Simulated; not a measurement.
# BaZrO₃: a line through an energy map

Computed with an electronic-structure code (DFT PBE, scalar-relativistic, plane waves, PAW, unless a step's input says otherwise).

## 1. The starting structure

The structure is cubic, space group Pm-3m (No. 221). The conventional cell has a = 4.227 Å, b = 4.227 Å, c = 4.227 Å, α = 90.00°, β = 90.00°, γ = 90.00°. Ba (site symmetry m-3m) is surrounded by 12 O at 2.99 Å. Around Zr (site symmetry m-3m) lie 6 O at 2.11 Å. O (site symmetry 4/mmm) has 2 Zr at 2.11 Å and 4 Ba at 2.99 Å as nearest neighbours.

Coordinates:

```cif
data_structure
_symmetry_space_group_name_H-M 'P 1'
_symmetry_Int_Tables_number 1
_cell_length_a 4.2272
_cell_length_b 4.2272
_cell_length_c 4.2272
_cell_angle_alpha 90.000
_cell_angle_beta 90.000
_cell_angle_gamma 90.000
_cell_volume 75.54
loop_
_atom_site_label
_atom_site_type_symbol
_atom_site_fract_x
_atom_site_fract_y
_atom_site_fract_z
_atom_site_occupancy
Ba1 Ba 0.50000 0.50000 0.50000 1
Zr1 Zr 0.00000 0.00000 0.00000 1
O1 O 0.50000 0.00000 0.00000 1
O2 O 0.00000 0.50000 0.00000 1
O3 O 0.00000 0.00000 0.50000 1
```

It is the result of an earlier relaxation at this level (volume 15.11 Å³/atom; gap on the mesh: 3.18 eV).

## 2. The scan

The energy is mapped over volume and the cell's shape.

First coordinate, volume per atom: 11 values from 13.294 to 16.920 Å³. Second coordinate, c/a of the conventional cell: 11 values from 0.886 to 1.128.

Nothing else is relaxed (symmetry fixes all fractional coordinates). Energies count from the relaxed crystal. Points are written as (first, second).

## 3. Point (13.294 Å³, 0.886)

Input file input.yaml:

```yaml
crystal:
  lattice:
    - [4.2169518657, 0.0, 0.0]
    - [0.0, 4.2169518657, 0.0]
    - [0.0, 0.0, 3.7379061337]
  atoms:
    - { symbol: Ba, position: [0.5, 0.5, 0.5] }
    - { symbol: Zr, position: [0.0, 0.0, 0.0] }
    - { symbol: O, position: [0.5, 0.0, 0.0] }
    - { symbol: O, position: [0.0, 0.5, 0.0] }
    - { symbol: O, position: [0.0, 0.0, 0.5] }
basis:
  ecutwfc: 520.0
kpoints:
  mp_grid: { grid: [6, 6, 6] }
hamiltonian:
  xc: pbe
scf:
  occupations: { method: gaussian, width: 0.05 }
output:
  forces: true
  stress: true
  eigenvalues: true
```

On the command line:

```
dft run input.yaml --threads 1 --pin off --max-ram 2048MiB --backend cpu --events-out ev --progress --plain --runs-dir out
```

**Question.** How long does this run take on 1 thread of AMD EPYC 9R45 (Zen 5), shared host, and how much memory does it need?

About 2.2 s, with a peak of 0.46 GiB.
